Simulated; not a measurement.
# Ba3SbP: a listed cell, distorted in several ways

How do energy, forces, pressure and gap of Ba3SbP change under further strains and shifts, swapped elements, distortions that keep the symmetry? Each case is one self-consistent run.

Program: an electronic-structure code. Level of theory: DFT PBE, scalar-relativistic, plane waves, PAW. These are calculated values, not measurements.

## Step 1: The structure to begin with

Symmetry: Pm-3m, No. 221, cubic system. The conventional cell has a = 6.113 Å, b = 6.113 Å, c = 6.113 Å, α = 90.00°, β = 90.00°, γ = 90.00°. Around Ba (site symmetry 4/mmm) lie 2 P at 3.06 Å. Around Sb (site symmetry m-3m) lie 12 Ba at 4.32 Å. P (site symmetry m-3m) has 6 Ba at 3.06 Å as nearest neighbours.

Structure file:

```cif
data_structure
_symmetry_space_group_name_H-M 'Pm-3m'
_symmetry_Int_Tables_number 221
_cell_length_a 6.1132
_cell_length_b 6.1132
_cell_length_c 6.1132
_cell_angle_alpha 90.000
_cell_angle_beta 90.000
_cell_angle_gamma 90.000
_cell_volume 228.46
loop_
_atom_site_label
_atom_site_type_symbol
_atom_site_symmetry_multiplicity
_atom_site_Wyckoff_symbol
_atom_site_fract_x
_atom_site_fract_y
_atom_site_fract_z
_atom_site_occupancy
Ba1 Ba 3 c 0.00000 0.50000 0.50000 1
Sb1 Sb 1 a 0.00000 0.00000 0.00000 1
P1 P 1 b 0.50000 0.50000 0.50000 1
```

The structure comes from the Materials Project (structure only).

## Step 2: A change within the space group

Against the listed cell: strain xx, yy, zz, yz, xz, xy = -3.9, -3.9, -3.9, +0.0, +0.0, +0.0 %.

The input, input.yaml:

```yaml
crystal:
  lattice:
    - [5.8772083678, 0.0, 0.0]
    - [0.0, 5.8772083678, 0.0]
    - [0.0, 0.0, 5.8772083678]
  atoms:
    - { symbol: Ba, position: [0.0, 0.5, 0.5] }
    - { symbol: Ba, position: [0.5, 0.0, 0.5] }
    - { symbol: Ba, position: [0.5, 0.5, 0.0] }
    - { symbol: Sb, position: [0.0, 0.0, 0.0] }
    - { symbol: P, position: [0.5, 0.5, 0.5] }
basis:
  ecutwfc: 420
kpoints:
  mp_grid: { grid: [6, 6, 6] }
hamiltonian:
  xc: pbe
scf:
  occupations: { method: gaussian, width: 0.05 }
output:
  forces: true
  stress: true
  eigenvalues: true
```

Output (excerpt; [...] marks lines left out):

```text
Warning: RAYON_NUM_THREADS=1 ignored (pool sized by the plan → 1); use --threads N
[...]
Pseudopotentials: kind: paw
Pseudopotential: Ba, paw, valence charge 10, recommended cutoff 420 eV (normal), Ba.paw
Pseudopotential: Sb, paw, valence charge 15, recommended cutoff 420 eV (normal), Sb.paw
Pseudopotential: P, paw, valence charge 5, recommended cutoff 420 eV (normal), P.paw
Functional definition: PBE
[...]
Crystal: 5 atoms, lattice volume = 203.008 Å³
Basis set: ecut = 420 eV, 3911 PW (Γ), exchange–correlation on 80×80×80 points (8 copies of the dense FFT grid, shifted against one another)
Bands: 30, of which v1, the nominal top of the filled ones, is band 25 counted from 1 (24 counted from 0)
Symmetry: 48 space group operations
Space group: Pm-3m (ITA 221), of the structure as read, at distance tolerance 5.9e-5 Å
k-points: 20 of 216
[...]
SCF iter   1: F=—  HF=-25093.073999 eV  |F-HF|=—  |Δ(HF+E_count)|=         —  Δρ=1.85e-3  dr2=3.28e-2  ethr=1.77e-3  ⟨swp⟩=11.4  Hψ=3516  notcnv=0
[...]
SCF iter   7: F=-25093.063816 eV  HF=-25093.063816 eV  |F-HF|=7.54e-9  |Δ(HF+E_count)|=   1.82e-7  Δρ=1.80e-6  dr2=1.20e-8  ethr=2.00e-10  ⟨swp⟩=11.3  Hψ=3242  notcnv=0
[...]
SCF converged after 7 iterations
Free energy (F): -25093.063816 eV
[...]
E sigma→0 (E₀):  -25093.063816 eV
Fermi energy:    7.459422 eV
[...]
--- Forces (eV/Å), atoms counted from 1 ---
  atom   1  Ba     0.00000000    -0.00000000    -0.00000000
  atom   2  Ba     0.00000000    -0.00000000     0.00000000
  atom   3  Ba     0.00000000    -0.00000000    -0.00000000
  atom   4  Sb     0.00000000    -0.00000000     0.00000000
  atom   5  P      0.00000000     0.00000000     0.00000000
[...]
--- Stress (GPa, compression-positive) ---
        3.142574       0.000000       0.000000
        0.000000       3.142574       0.000000
        0.000000       0.000000       3.142574
  P = ⅓ Tr σ = 3.1426 GPa (31.426 kbar)
--- Band table (eV; the first three rows and the last of 20) ---
[...]
```

Run time: 7.9 s. Hardware: 1 thread of an Arm CPU, shared host; peak memory 0.45 GiB.

## Step 3: One element swapped, cell strained: Ba → Be, first probe

The change: Be takes all sites of Ba, and lengths are scaled by 0.760 as a first guess of the size; strain xx, yy, zz, yz, xz, xy = +4.3, +4.3, +4.3, +0.0, +0.0, +0.0 %.

The input, input.yaml:

```yaml
crystal:
  lattice:
    - [4.8438206259, 0.0, 0.0]
    - [0.0, 4.8438206259, 0.0]
    - [0.0, 0.0, 4.8438206259]
  atoms:
    - { symbol: Be, position: [0.0, 0.5, 0.5] }
    - { symbol: Be, position: [0.5, 0.0, 0.5] }
    - { symbol: Be, position: [0.5, 0.5, 0.0] }
    - { symbol: Sb, position: [0.0, 0.0, 0.0] }
    - { symbol: P, position: [0.5, 0.5, 0.5] }
basis:
  ecutwfc: 420
kpoints:
  mp_grid: { grid: [4, 4, 4] }
hamiltonian:
  xc: pbe
scf:
  occupations: { method: gaussian, width: 0.1 }
output:
  forces: true
  stress: true
  eigenvalues: true
```

Output (excerpt; [...] marks lines left out):

```text
[...]
SCF converged after 7 iterations
Free energy (F): -7513.621001 eV
[...]
E sigma→0 (E₀):  -7513.608775 eV
Entropy (-TS):   -0.024452 eV (-4.890 meV/atom)
Fermi energy:    4.221150 eV
[...]
--- Forces (eV/Å), atoms counted from 1 ---
  atom   1  Be     0.00000000     0.00000000     0.00000000
  atom   2  Be    -0.00000000     0.00000000     0.00000000
  atom   3  Be    -0.00000000     0.00000000     0.00000000
  atom   4  Sb    -0.00000000    -0.00000000     0.00000000
  atom   5  P      0.00000000    -0.00000000    -0.00000000
[...]
--- Stress (GPa, compression-positive) ---
      -14.274307      -0.000000       0.000000
       -0.000000     -14.274307       0.000000
        0.000000       0.000000     -14.274307
  P = ⅓ Tr σ = -14.2743 GPa (-142.743 kbar)
--- Band table (eV; the first three rows and the last of 10) ---
  k-point 0: bands = ["-23.8644", "-23.8644", "-23.8644", "-23.8631", "-23.8631", "-6.6244", "-3.6309", "0.4741", "0.4741", "0.4741", "3.6902", "3.6902", "4.4925", "4.4925", "4.4925", "4.9091", "7.8781", "7.8781"]
[...]
```

Wall time 1.6 s (1 thread of an Arm CPU, shared host); peak memory 0.34 GiB.

## Step 4: Substitution of an element, cell strained: Ba → Be

input.yaml, as its differences from that of step 3:

```diff
@@ -14,3 +14,3 @@
 kpoints:
-  mp_grid: { grid: [4, 4, 4] }
+  mp_grid: { grid: [8, 8, 8] }
 hamiltonian:
```

Output (excerpt; [...] marks lines left out):

```text
Warning: RAYON_NUM_THREADS=1 ignored (pool sized by the plan → 1); use --threads N
[...]
[... 1 set-up line as earlier in the session ...]
Pseudopotential: Be, paw, valence charge 2, recommended cutoff 420 eV (normal), Be.paw
[... 3 set-up lines as earlier in the session ...]
[...]
Crystal: 5 atoms, lattice volume = 113.649 Å³
Basis set: ecut = 420 eV, 2205 PW (Γ), exchange–correlation on 72×72×72 points (8 copies of the dense FFT grid, shifted against one another)
Bands: 18, of which v1, the nominal top of the filled ones, is band 13 counted from 1 (12 counted from 0)
[... 1 set-up line as earlier in the session ...]
Space group: Pm-3m (ITA 221), of the structure as read, at distance tolerance 4.8e-5 Å
k-points: 35 of 512
[...]
SCF converged after 7 iterations
Free energy (F): -7513.633402 eV
[...]
E sigma→0 (E₀):  -7513.625125 eV
Entropy (-TS):   -0.016553 eV (-3.311 meV/atom)
Fermi energy:    4.347699 eV
[...]
--- Forces (eV/Å), atoms counted from 1 ---
  atom   1  Be     0.00000000     0.00000000     0.00000000
  atom   2  Be     0.00000000     0.00000000     0.00000000
  atom   3  Be     0.00000000     0.00000000    -0.00000000
  atom   4  Sb    -0.00000000     0.00000000    -0.00000000
  atom   5  P      0.00000000     0.00000000    -0.00000000
[...]
--- Stress (GPa, compression-positive) ---
      -14.326161       0.000000       0.000000
        0.000000     -14.326161       0.000000
        0.000000       0.000000     -14.326161
  P = ⅓ Tr σ = -14.3262 GPa (-143.262 kbar)
--- Band table (eV; the first three rows and the last of 35) ---
  k-point 0: bands = ["-23.8798", "-23.8798", "-23.8798", "-23.8784", "-23.8784", "-6.6124", "-3.6378", "0.4828", "0.4828", "0.4828", "3.6928", "3.6928", "4.4891", "4.4891", "4.4891", "4.9110", "7.8796", "7.8796"]
[...]
```

Wall time 4 s (1 thread of an Arm CPU, shared host); peak memory 0.37 GiB.

## Step 5: A change within a subgroup

What differs from the listed cell: strain xx, yy, zz, yz, xz, xy = +0.8, +0.8, +0.8, -4.0, -4.0, -4.0 %; atoms moved by 0.03 Å root mean square, at most 0.06 Å.

The input, input.yaml:

```yaml
crystal:
  lattice:
    - [6.1602484629, -0.24452708, -0.24452708]
    - [-0.24452708, 6.1602484629, -0.24452708]
    - [-0.24452708, -0.24452708, 6.1602484629]
  atoms:
    - { symbol: Ba, position: [0.0014604767, 0.5004124079, 0.5001389565] }
    - { symbol: Ba, position: [0.5001389565, 0.0014604767, 0.5004124079] }
    - { symbol: Ba, position: [0.5004124079, 0.5001389565, 0.0014604767] }
    - { symbol: Sb, position: [-0.0052362877, -0.0052362877, -0.0052362877] }
    - { symbol: P, position: [0.5032244467, 0.5032244467, 0.5032244467] }
basis:
  ecutwfc: 420
kpoints:
  mp_grid: { grid: [6, 6, 6] }
hamiltonian:
  xc: pbe
scf:
  occupations: { method: gaussian, width: 0.05 }
output:
  forces: true
  stress: true
  eigenvalues: true
```

Output (excerpt; [...] marks lines left out):

```text
Warning: RAYON_NUM_THREADS=1 ignored (pool sized by the plan → 1); use --threads N
[...]
[... 5 set-up lines as earlier in the session ...]
[...]
Crystal: 5 atoms, lattice volume = 232.639 Å³
Basis set: ecut = 420 eV, 4559 PW (Γ), exchange–correlation on 90×90×90 points (8 copies of the dense FFT grid, shifted against one another)
Bands: 30, of which v1, the nominal top of the filled ones, is band 25 counted from 1 (24 counted from 0)
Symmetry: 3 space group operations
Space group: R3 (ITA 146), of the structure as read, at distance tolerance 6.2e-5 Å
k-points: 40 of 216 (time reversal used)
[...]
SCF iter   1: F=—  HF=-25093.071537 eV  |F-HF|=—  |Δ(HF+E_count)|=         —  Δρ=1.07e-3  dr2=2.71e-3  ethr=1.77e-3  ⟨swp⟩=10.8  Hψ=6982  notcnv=0
[...]
SCF iter   7: F=-25093.069671 eV  HF=-25093.069671 eV  |F-HF|=1.10e-8  |Δ(HF+E_count)|=   1.21e-7  Δρ=3.01e-6  dr2=4.17e-8  ethr=2.00e-10  ⟨swp⟩=12.0  Hψ=6395  notcnv=0
[...]
SCF converged after 7 iterations
Free energy (F): -25093.069671 eV
[...]
E sigma→0 (E₀):  -25093.069552 eV
Entropy (-TS):   -0.000238 eV (-0.048 meV/atom)
Fermi energy:    6.104249 eV
[...]
--- Forces (eV/Å), atoms counted from 1 ---
  atom   1  Ba    -0.00320887     0.01480831     0.01510386
  atom   2  Ba     0.01510386    -0.00320887     0.01480831
  atom   3  Ba     0.01480831     0.01510386    -0.00320887
  atom   4  Sb     0.02697023     0.02697023     0.02697023
  atom   5  P     -0.05368030    -0.05368030    -0.05368030
[...]
--- Stress (GPa, compression-positive) ---
       -0.950431       0.893364       0.893364
        0.893364      -0.950431       0.893364
        0.893364       0.893364      -0.950431
  P = ⅓ Tr σ = -0.9504 GPa (-9.504 kbar)
--- Band table (eV; the first three rows and the last of 40) ---
[...]
```

Wall time 25 s (1 thread of an Arm CPU, shared host); peak memory 0.53 GiB.

Sizes of the forces (eV/Å): Ba1 0.02, Ba2 0.02, Ba3 0.02, Sb4 0.05, P5 0.09.

## Step 6: A distortion that keeps the symmetry

The change: strain xx, yy, zz, yz, xz, xy = +4.9, +4.9, +4.9, +0.0, +0.0, +0.0 %.

The input, input.yaml:

```yaml
crystal:
  lattice:
    - [6.4152290756, 0.0, 0.0]
    - [0.0, 6.4152290756, 0.0]
    - [0.0, 0.0, 6.4152290756]
  atoms:
    - { symbol: Ba, position: [0.0, 0.5, 0.5] }
    - { symbol: Ba, position: [0.5, 0.0, 0.5] }
    - { symbol: Ba, position: [0.5, 0.5, 0.0] }
    - { symbol: Sb, position: [0.0, 0.0, 0.0] }
    - { symbol: P, position: [0.5, 0.5, 0.5] }
basis:
  ecutwfc: 420
kpoints:
  mp_grid: { grid: [6, 6, 6] }
hamiltonian:
  xc: pbe
scf:
  occupations: { method: gaussian, width: 0.05 }
output:
  forces: true
  stress: true
  eigenvalues: true
```

Output (excerpt; [...] marks lines left out):

```text
Warning: RAYON_NUM_THREADS=1 ignored (pool sized by the plan → 1); use --threads N
[...]
[... 5 set-up lines as earlier in the session ...]
[...]
Crystal: 5 atoms, lattice volume = 264.020 Å³
Basis set: ecut = 420 eV, 5137 PW (Γ), exchange–correlation on 90×90×90 points (8 copies of the dense FFT grid, shifted against one another)
Bands: 30, of which v1, the nominal top of the filled ones, is band 25 counted from 1 (24 counted from 0)
[... 1 set-up line as earlier in the session ...]
Space group: Pm-3m (ITA 221), of the structure as read, at distance tolerance 6.4e-5 Å
k-points: 20 of 216
[...]
SCF iter   1: F=—  HF=-25092.813646 eV  |F-HF|=—  |Δ(HF+E_count)|=         —  Δρ=1.23e-3  dr2=8.40e-3  ethr=1.77e-3  ⟨swp⟩=11.2  Hψ=3531  notcnv=0
[...]
SCF iter   7: F=-25092.811599 eV  HF=-25092.811599 eV  |F-HF|=6.01e-9  |Δ(HF+E_count)|=   2.17e-7  Δρ=2.14e-6  dr2=2.82e-8  ethr=2.00e-10  ⟨swp⟩=12.9  Hψ=3236  notcnv=0
[...]
SCF converged after 7 iterations
Free energy (F): -25092.811599 eV
[...]
E sigma→0 (E₀):  -25092.811540 eV
Entropy (-TS):   -0.000118 eV (-0.024 meV/atom)
Fermi energy:    4.955321 eV
[...]
--- Forces (eV/Å), atoms counted from 1 ---
  atom   1  Ba     0.00000000    -0.00000000    -0.00000000
  atom   2  Ba     0.00000000    -0.00000000    -0.00000000
  atom   3  Ba    -0.00000000    -0.00000000    -0.00000000
  atom   4  Sb    -0.00000000     0.00000000     0.00000000
  atom   5  P      0.00000000     0.00000000     0.00000000
[...]
--- Stress (GPa, compression-positive) ---
       -3.090232       0.000000       0.000000
        0.000000      -3.090232       0.000000
        0.000000       0.000000      -3.090232
  P = ⅓ Tr σ = -3.0902 GPa (-30.902 kbar)
--- Band table (eV; the first three rows and the last of 20) ---
[...]
```

It took 9.4 s on 1 thread of an Arm CPU, shared host; peak memory 0.5 GiB.

## Step 7: Substitution of an element, cell strained: Ba → Be, first probe

Against the listed cell: Be takes all sites of Ba, and lengths are scaled by 0.760 as a first guess of the size; strain xx, yy, zz, yz, xz, xy = +2.7, +2.7, +2.7, +0.0, +0.0, +0.0 %.

The input, input.yaml:

```yaml
crystal:
  lattice:
    - [4.7702668803, 0.0, 0.0]
    - [0.0, 4.7702668803, 0.0]
    - [0.0, 0.0, 4.7702668803]
  atoms:
    - { symbol: Be, position: [0.0, 0.5, 0.5] }
    - { symbol: Be, position: [0.5, 0.0, 0.5] }
    - { symbol: Be, position: [0.5, 0.5, 0.0] }
    - { symbol: Sb, position: [0.0, 0.0, 0.0] }
    - { symbol: P, position: [0.5, 0.5, 0.5] }
basis:
  ecutwfc: 420
kpoints:
  mp_grid: { grid: [4, 4, 4] }
hamiltonian:
  xc: pbe
scf:
  occupations: { method: gaussian, width: 0.1 }
output:
  forces: true
  stress: true
  eigenvalues: true
```

Output (excerpt; [...] marks lines left out):

```text
[...]
SCF converged after 6 iterations
Free energy (F): -7514.071185 eV
[...]
E sigma→0 (E₀):  -7514.060471 eV
Entropy (-TS):   -0.021428 eV (-4.286 meV/atom)
Fermi energy:    4.603370 eV
[...]
--- Forces (eV/Å), atoms counted from 1 ---
  atom   1  Be     0.00000000     0.00000000     0.00000000
  atom   2  Be    -0.00000000    -0.00000000    -0.00000000
  atom   3  Be    -0.00000000    -0.00000000     0.00000000
  atom   4  Sb     0.00000000    -0.00000000    -0.00000000
  atom   5  P      0.00000000     0.00000000     0.00000000
[...]
--- Stress (GPa, compression-positive) ---
      -13.977343      -0.000000       0.000000
        0.000000     -13.977343       0.000000
        0.000000       0.000000     -13.977343
  P = ⅓ Tr σ = -13.9773 GPa (-139.773 kbar)
--- Band table (eV; the first three rows and the last of 10) ---
  k-point 0: bands = ["-23.4518", "-23.4518", "-23.4518", "-23.4504", "-23.4504", "-6.4243", "-3.2592", "0.7003", "0.7003", "0.7003", "4.0962", "4.0962", "4.9016", "4.9016", "4.9016", "5.5801", "8.3267", "8.3267"]
[...]
```

Run time: 1.2 s. Hardware: 1 thread of an Arm CPU, shared host; peak memory 0.32 GiB.

## Step 8: Substitution of an element, cell strained: Ba → Be

input.yaml, as its differences from that of step 7:

```diff
@@ -14,3 +14,3 @@
 kpoints:
-  mp_grid: { grid: [4, 4, 4] }
+  mp_grid: { grid: [8, 8, 8] }
 hamiltonian:
```

Output (excerpt; [...] marks lines left out):

```text
Warning: RAYON_NUM_THREADS=1 ignored (pool sized by the plan → 1); use --threads N
[...]
[... 5 set-up lines as earlier in the session ...]
[...]
Crystal: 5 atoms, lattice volume = 108.550 Å³
Basis set: ecut = 420 eV, 2103 PW (Γ), exchange–correlation on 64×64×64 points (8 copies of the dense FFT grid, shifted against one another)
Bands: 18, of which v1, the nominal top of the filled ones, is band 13 counted from 1 (12 counted from 0)
[... 2 set-up lines as earlier in the session ...]
k-points: 35 of 512
[...]
SCF converged after 7 iterations
Free energy (F): -7514.085224 eV
[...]
E sigma→0 (E₀):  -7514.078282 eV
Entropy (-TS):   -0.013884 eV (-2.777 meV/atom)
Fermi energy:    4.758454 eV
[...]
--- Forces (eV/Å), atoms counted from 1 ---
  atom   1  Be     0.00000000     0.00000000     0.00000000
  atom   2  Be    -0.00000000     0.00000000     0.00000000
  atom   3  Be    -0.00000000    -0.00000000    -0.00000000
  atom   4  Sb    -0.00000000    -0.00000000    -0.00000000
  atom   5  P      0.00000000    -0.00000000     0.00000000
[...]
--- Stress (GPa, compression-positive) ---
      -14.027530       0.000000       0.000000
       -0.000000     -14.027530       0.000000
        0.000000       0.000000     -14.027530
  P = ⅓ Tr σ = -14.0275 GPa (-140.275 kbar)
--- Band table (eV; the first three rows and the last of 35) ---
  k-point 0: bands = ["-23.4587", "-23.4587", "-23.4587", "-23.4571", "-23.4571", "-6.4152", "-3.2616", "0.7067", "0.7067", "0.7067", "4.0974", "4.0974", "4.9006", "4.9006", "4.9006", "5.5818", "8.3269", "8.3269"]
[...]
```

Wall time 3.5 s (1 thread of an Arm CPU, shared host); peak memory 0.36 GiB.

## Step 9: All points side by side

```
step                                                case  energy (meV/atom)  pressure (GPa)  largest force (eV/Å)  gap on the mesh (eV)
                                listed cell, run earlier                  0            -0.5                  0.00                  0.39
   2                     a change within the space group              +36.7             3.1                  0.00                  0.42
   4  substitution of an element, cell strained: Ba → Be                n/a           -14.3                  0.00                  0.00
   5                          a change within a subgroup              +35.6            -1.0                  0.09                  0.03
   6                a distortion that keeps the symmetry              +87.2            -3.1                  0.00                  0.11
   8  substitution of an element, cell strained: Ba → Be                n/a           -14.0                  0.00                  0.00
```

Energies are counted from the listed cell, with the smearing taken to zero. Other atoms or functionals have another zero of energy (n/a). A gap of 0.00 means none on the mesh at this level.

The listed cell carries -0.5 GPa and forces up to 0.00 eV/Å at this level, so it is close to this functional's equilibrium. No comparable point lies below the listed cell. The costliest is step 6, at 87 meV/atom. Among the distorted cells of the listed formula and level the largest force, 0.09 eV/Å, acts on P5 in step 5. Among the distorted cells of the listed formula and level the gap runs from 0.03 eV to 0.42 eV. These runs have no spin-orbit coupling; with Sb it would split and shift bands.

The gaps are Kohn-Sham values of a semilocal functional, not quasiparticle or optical gaps. Such gaps usually fall short of the measured ones; spin-orbit coupling, left out here, narrows gaps with Sb, so the two errors partly cancel.
